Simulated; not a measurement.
**WSi (singlet): wave-function methods side by side at distance W1–Si2 = 2.974 Å, def2-SVP**

Aim: climb from Hartree-Fock through coupled cluster and multireference methods for WSi (singlet) at one geometry and basis, and see what each rung misses.

The runs use an electronic-structure code, Gaussian basis; def2-SVP, core rule «outside noble gas», up to 9 orbitals frozen.

The runs, in order: UHF; CCSD(T) on RHF; CCSD(T) on UHF; CISD; CCSDT(Q) on RHF; CCSDTQ on RHF; CASSCF and MRCISD+Q, 2 electrons in 2 orbitals; CASSCF and NEVPT2, 2 electrons in 2 orbitals; CASSCF and MRCISD+Q, 10 electrons in 10 orbitals; CASSCF and NEVPT4(SD), 10 electrons in 10 orbitals; CASSCF and NEVPT2, 10 electrons in 10 orbitals.

10 further runs of the same task are left out: 4 for a known fault of the program, 6 that didn't finish.

## Step 1: The geometry

The geometry derives from a PBE0/def2-TZVP stationary point (not a proven minimum). One bond is set to the value named and the two fragments are kept rigid. No spin-orbit coupling is included. Elements past krypton take def2 core potentials.

2 atoms, charge 0, spin multiplicity 1.

Atoms are counted from 1 here; the program's logs count them from 0.

Bond lengths: W1–Si2 2.974 Å.

Coordinates:

```mol
SiW
  3D, bonds by distance, orders not assigned

  2  1  0  0  0  0  0  0  0  0999 V2000
    0.0000    0.0000    0.0000 W   0  0
    0.0000    0.0000    2.9740 Si  0  0
  1  2  8  0
M  END
```

In the tables R marks a restricted determinant and U an unrestricted one; 'pair' is the active space of 2 electrons in 2 orbitals; 'valence' is the active space of 10 electrons in 10 orbitals; energies count from the table's Hartree-Fock row.

## Step 2: UHF

File in.yaml:

```yaml
crystal:
  periodic: [false, false, false]
  atoms:
    - {symbol: W, position_ang: [0.000000, 0.000000, 0.000000]}
    - {symbol: Si, position_ang: [0.000000, 0.000000, 2.974000]}
basis:
  gaussian: {orbitals: def2-SVP}
magnetization: {spin_polarized: true, initial_magnetization: 0}
hamiltonian: {xc: hf}
output: {orbitals: {seedname: orbitals}}
```

Command:

```sh
$ dft run in.yaml --threads 1 --pin off --events-out ev --progress --plain --max-ram 8192MiB --backend cpu
```

What it wrote, shortened:

```text
Functional definition: HF
  name "HF"
  cite "Fock, Z. Phys. 61, 126 (1930) doi:10.1007/BF01340294"
  parent pbe
[...]
483 factors; integrals over basis functions are off by at most 6.0e-4 eV
[...]
mean field -9661.35761870 eV, -355.0483437839 hartree, gradient 3.3e-6 eV, S^2 3.666577; 25 other end points of the search recorded, 0 dependent functions left out
reference -9661.35761870 eV, -355.0483437839 hartree; 14, 14 occupied and 36, 36 virtual orbitals, 483 factors
Total energy: -9661.35761870 eV, -355.0483437839 hartree
```

Run time: 14 s. Hardware: 1 thread of AMD EPYC 7R13, shared host.

From the report: ⟨S²⟩ of the determinant 3.667 (pure singlet: 0.00). The determinant is far from a pure spin state, so its energy mixes those of several spin states (harmless only where they are near-degenerate, as at dissociation).

The unrestricted solution breaks the spin symmetry, so the restricted determinant is unstable here.

## Step 3: CCSD(T) on RHF

File in.yaml:

```yaml
crystal:
  periodic: [false, false, false]
  atoms:
    - {symbol: W, position_ang: [0.000000, 0.000000, 0.000000]}
    - {symbol: Si, position_ang: [0.000000, 0.000000, 2.974000]}
basis:
  gaussian: {orbitals: def2-SVP}
magnetization: {spin_polarized: false}
correlation: {method: ccsd_t, electrons: outside_noble_gas}
```

Same command.

What it wrote, shortened:

```text
Functional definition: HF
  name "HF"
  cite "Fock, Z. Phys. 61, 126 (1930) doi:10.1007/BF01340294"
  parent pbe
[...]
483 factors; integrals over basis functions are off by at most 6.0e-4 eV
[...]
mean field -9657.72954788 eV, -354.9150146403 hartree, gradient 5.1e-10 eV, S^2 0.000000; 42 other end points of the search recorded, 0 dependent functions left out; unrestricted orbitals would lower it
[...]
determinant -9657.72954788 eV, -354.9150146403 hartree, with singles and doubles -9664.06993401 eV, -355.1480195330 hartree
determinant -9657.71951261 eV, -354.9146458512 hartree, with singles and doubles -9664.03991714 eV, -355.1469164333 hartree
determinant -9657.64915927 eV, -354.9120604133 hartree, with singles and doubles -9663.81762056 eV, -355.1387471849 hartree
determinant -9657.63696344 eV, -354.9116122249 hartree, with singles and doubles -9663.75483662 eV, -355.1364399176 hartree
[...]
determinant -9656.43903994 eV, -354.8675893482 hartree, with singles and doubles -9664.24166719 eV, -355.1543306110 hartree
determinant -9656.37169286 eV, -354.8651143886 hartree, with singles and doubles -9664.16836452 eV, -355.1516367875 hartree
[...]
unrestricted determinant -9661.35761870 eV, -355.0483437838 hartree, S^2 3.6666
9 core orbitals not correlated: weight in the atoms' cores, before any rotation towards them, 1.000 or more for the frozen orbitals, at most 0.000 for the correlated occupied ones
reference -9656.43903994 eV, -354.8675893484 hartree; 5, 5 occupied and 36, 36 virtual orbitals, 483 factors
second order -7.16799329 eV of doubles, -0.00000000 eV of singles
cycle   1  -6.41878764 eV  change    4.1e-1 eV  update   2.4e-1
[...]
cycle  34  -7.80264344 eV  change   -4.3e-6 eV  update   5.3e-6
perturbative correction -1.11075224 eV, -0.0408193918 hartree
WARN: the results are in doubt because among natural orbitals full CI differs from the method by -0.359 eV
Total energy: -9665.35243562 eV, -355.1951505978 hartree
In doubt: among natural orbitals full CI differs from the method by -0.359 eV
```

It took 38 s on 1 thread of AMD EPYC 7R13, shared host.

From the report: correlation -8.9134 eV; T1 0.167; largest double amplitude 0.25. Mind the lines of doubt at the end of the log.

## Step 4: CCSD(T) on UHF

in.yaml, as its differences from that of step 3:

```diff
@@ -7,3 +7,3 @@
   gaussian: {orbitals: def2-SVP}
-magnetization: {spin_polarized: false}
+magnetization: {spin_polarized: true, initial_magnetization: 0}
 correlation: {method: ccsd_t, electrons: outside_noble_gas}
```

Same command.

What it wrote, shortened:

```text
Functional definition: HF
  name "HF"
  cite "Fock, Z. Phys. 61, 126 (1930) doi:10.1007/BF01340294"
  parent pbe
[...]
483 factors; integrals over basis functions are off by at most 6.0e-4 eV
[...]
mean field -9661.35761870 eV, -355.0483437839 hartree, gradient 5.8e-6 eV, S^2 3.666577; 61 other end points of the search recorded, 0 dependent functions left out
determinant -9661.35761870 eV, -355.0483437839 hartree, with singles and doubles -9665.75816256 eV, -355.2100607878 hartree
determinant -9661.33437331 eV, -355.0474895313 hartree, with singles and doubles -9665.73850568 eV, -355.2093384109 hartree
determinant -9661.27784441 eV, -355.0454121326 hartree, with singles and doubles -9665.83018569 eV, -355.2127075892 hartree
determinant -9661.22555610 eV, -355.0434905729 hartree, with singles and doubles -9665.68746737 eV, -355.2074627875 hartree
[...]
determinant -9660.08855824 eV, -355.0017066720 hartree, with singles and doubles -9665.00093246 eV, -355.1822330950 hartree
determinant -9657.01176769 eV, -354.8886367050 hartree, with singles and doubles -9664.30979485 eV, -355.1568342564 hartree
9 core orbitals not correlated: weight in the atoms' cores, before any rotation towards them, 0.999 or more for the frozen orbitals, at most 0.000 for the correlated occupied ones
reference -9661.27784441 eV, -355.0454121326 hartree; 5, 5 occupied and 36, 36 virtual orbitals, 483 factors
second order -3.33410204 eV of doubles, -0.00000000 eV of singles
cycle   1  -4.84409787 eV  change   -9.3e-7 eV  update   6.3e-6
[...]
cycle   4  -4.84411117 eV  change   -2.3e-6 eV  update   2.3e-6
perturbative correction -0.62324659 eV, -0.0229038897 hartree
WARN: the results are in doubt because among natural orbitals the method converges to other amplitudes
Total energy: -9666.74520216 eV, -355.2463338243 hartree
In doubt: among natural orbitals the method converges to other amplitudes
```

Run time: 2.4 min. Hardware: 1 thread of AMD EPYC 7R13, shared host.

From the report: ⟨S²⟩ of the determinant 3.445 (pure singlet: 0.00); correlation -5.4674 eV; T1 0.111; largest double amplitude 0.32. The determinant is far from a pure spin state, so its energy mixes those of several spin states (harmless only where they are near-degenerate, as at dissociation). Mind the lines of doubt at the end of the log.

## Step 5: CISD

File in.yaml:

```yaml
crystal:
  periodic: [false, false, false]
  atoms:
    - {symbol: W, position_ang: [0.000000, 0.000000, 0.000000]}
    - {symbol: Si, position_ang: [0.000000, 0.000000, 2.974000]}
basis:
  gaussian: {orbitals: def2-SVP}
correlation: {active_space: {ras: {orbitals: [5, 0, 36], electrons: 10, max_holes: 2, max_particles: 2}, fixed_orbitals: true}}
```

Same command.

What it wrote, shortened:

```text
Functional definition: HF
  name "HF"
  cite "Fock, Z. Phys. 61, 126 (1930) doi:10.1007/BF01340294"
  parent pbe
[...]
483 factors; integrals over basis functions are off by at most 6.0e-4 eV
[...]
mean field -9657.72954788 eV, -354.9150146403 hartree, gradient 5.1e-10 eV, S^2 0.000000; 32 other end points of the search recorded, 0 dependent functions left out
reference -9657.72954788 eV, -354.9150146403 hartree; 14, 14 occupied and 36, 36 virtual orbitals, 483 factors
state -9662.88443039 eV, -355.1044530787 hartree
Total energy: -9662.88443039 eV, -355.1044530787 hartree
```

It took 8 s on 1 thread of AMD EPYC 7R13, shared host.

From the report: 11,709 determinants.

## Step 6: CCSDT(Q) on RHF

File in.yaml:

```yaml
crystal:
  periodic: [false, false, false]
  atoms:
    - {symbol: W, position_ang: [0.000000, 0.000000, 0.000000]}
    - {symbol: Si, position_ang: [0.000000, 0.000000, 2.974000]}
basis:
  gaussian: {orbitals: def2-SVP}
magnetization: {spin_polarized: false}
correlation: {method: ccsdt_q, electrons: outside_noble_gas}
```

Launched as before.

What it wrote, shortened:

```text
Functional definition: HF
  name "HF"
  cite "Fock, Z. Phys. 61, 126 (1930) doi:10.1007/BF01340294"
  parent pbe
[...]
829 factors; integrals over basis functions are off by at most 1.3e-7 eV
[...]
mean field -9657.72956780 eV, -354.9150153723 hartree, gradient 1.8e-9 eV, S^2 0.000000; 42 other end points of the search recorded, 0 dependent functions left out; unrestricted orbitals would lower it
[...]
determinant -9657.72956780 eV, -354.9150153723 hartree, with singles and doubles -9664.06996522 eV, -355.1480206799 hartree
determinant -9657.71953270 eV, -354.9146465895 hartree, with singles and doubles -9664.03995183 eV, -355.1469177081 hartree
determinant -9657.64918676 eV, -354.9120614237 hartree, with singles and doubles -9663.81766529 eV, -355.1387488287 hartree
determinant -9657.63699135 eV, -354.9116132506 hartree, with singles and doubles -9663.75488279 eV, -355.1364416143 hartree
[...]
determinant -9656.43906268 eV, -354.8675901840 hartree, with singles and doubles -9664.24167956 eV, -355.1543310654 hartree
determinant -9656.37172624 eV, -354.8651156155 hartree, with singles and doubles -9664.16839935 eV, -355.1516380674 hartree
[...]
unrestricted determinant -9661.35764443 eV, -355.0483447292 hartree, S^2 3.6666
9 core orbitals not correlated: weight in the atoms' cores, before any rotation towards them, 1.000 or more for the frozen orbitals, at most 0.000 for the correlated occupied ones
reference -9656.43906268 eV, -354.8675901842 hartree; 5, 5 occupied and 36, 36 virtual orbitals, 829 factors
second order -7.16804500 eV of doubles, -0.00000000 eV of singles
cycle   1  -6.41879390 eV  change    4.1e-1 eV  update   2.7e-1
[...]
cycle  71  -9.09016267 eV  change   -4.4e-7 eV  update   7.7e-7
perturbative correction -1.20583495 eV, -0.0443136172 hartree
WARN: the results are in doubt because among natural orbitals the method converges to other amplitudes
Total energy: -9666.73506031 eV, -355.2459611180 hartree
In doubt: among natural orbitals the method converges to other amplitudes
```

It took 74 s on 1 thread of AMD EPYC 7R13, shared host.

From the report: correlation -10.2960 eV; T1 0.261; largest double amplitude 0.41. The program marks this result as in doubt; its last lines say why.

## Step 7: CCSDTQ on RHF

in.yaml, as its differences from that of step 6:

```diff
@@ -8,2 +8,2 @@
 magnetization: {spin_polarized: false}
-correlation: {method: ccsdt_q, electrons: outside_noble_gas}
+correlation: {method: ccsdtq, electrons: outside_noble_gas}
```

Command:

```sh
$ dft run in.yaml --threads 2 --pin off --events-out ev --progress --plain --max-ram 24576MiB --backend cuda --devices 0, --max-vram 18GiB
```

What it wrote, shortened:

```text
Functional definition: HF
  name "HF"
  cite "Fock, Z. Phys. 61, 126 (1930) doi:10.1007/BF01340294"
  parent pbe
[...]
829 factors; integrals over basis functions are off by at most 1.3e-7 eV
[...]
mean field -9657.72956780 eV, -354.9150153723 hartree, gradient 1.8e-9 eV, S^2 0.000000; 42 other end points of the search recorded, 0 dependent functions left out; unrestricted orbitals would lower it
[...]
determinant -9657.72956780 eV, -354.9150153723 hartree, with singles and doubles -9664.06995617 eV, -355.1480203474 hartree
determinant -9657.71953270 eV, -354.9146465895 hartree, with singles and doubles -9664.03994649 eV, -355.1469175119 hartree
determinant -9657.64918676 eV, -354.9120614237 hartree, with singles and doubles -9663.81766195 eV, -355.1387487057 hartree
determinant -9657.63699135 eV, -354.9116132506 hartree, with singles and doubles -9663.75488345 eV, -355.1364416385 hartree
[...]
determinant -9656.43906268 eV, -354.8675901840 hartree, with singles and doubles -9664.24167812 eV, -355.1543310125 hartree
determinant -9656.37172624 eV, -354.8651156155 hartree, with singles and doubles -9664.16839414 eV, -355.1516378759 hartree
[...]
unrestricted determinant -9661.35764443 eV, -355.0483447292 hartree, S^2 3.6666
9 core orbitals not correlated: weight in the atoms' cores, before any rotation towards them, 1.000 or more for the frozen orbitals, at most 0.000 for the correlated occupied ones
reference -9656.43906268 eV, -354.8675901842 hartree; 5, 5 occupied and 36, 36 virtual orbitals, 829 factors
second order -7.16804500 eV of doubles, -0.00000000 eV of singles
cycle   1  -6.41879775 eV  change    4.1e-1 eV  update   2.7e-1
[...]
cycle  24  -9.42797219 eV  change    2.1e-7 eV  update   9.2e-7
WARN: the results are in doubt because among natural orbitals the method converges to other amplitudes
Total energy: -9665.86703487 eV, -355.2140617716 hartree
In doubt: among natural orbitals the method converges to other amplitudes
```

Run time: 89 s. Hardware: 1 × H100 (card shared with other runs) with 2 threads of AMD EPYC 7R13, shared host; peak host memory 1.7 GiB.

From the report: correlation -9.4280 eV; T1 0.270; largest double amplitude 0.47. Mind the lines of doubt at the end of the log.

(Part 1 of 2 ends here.)
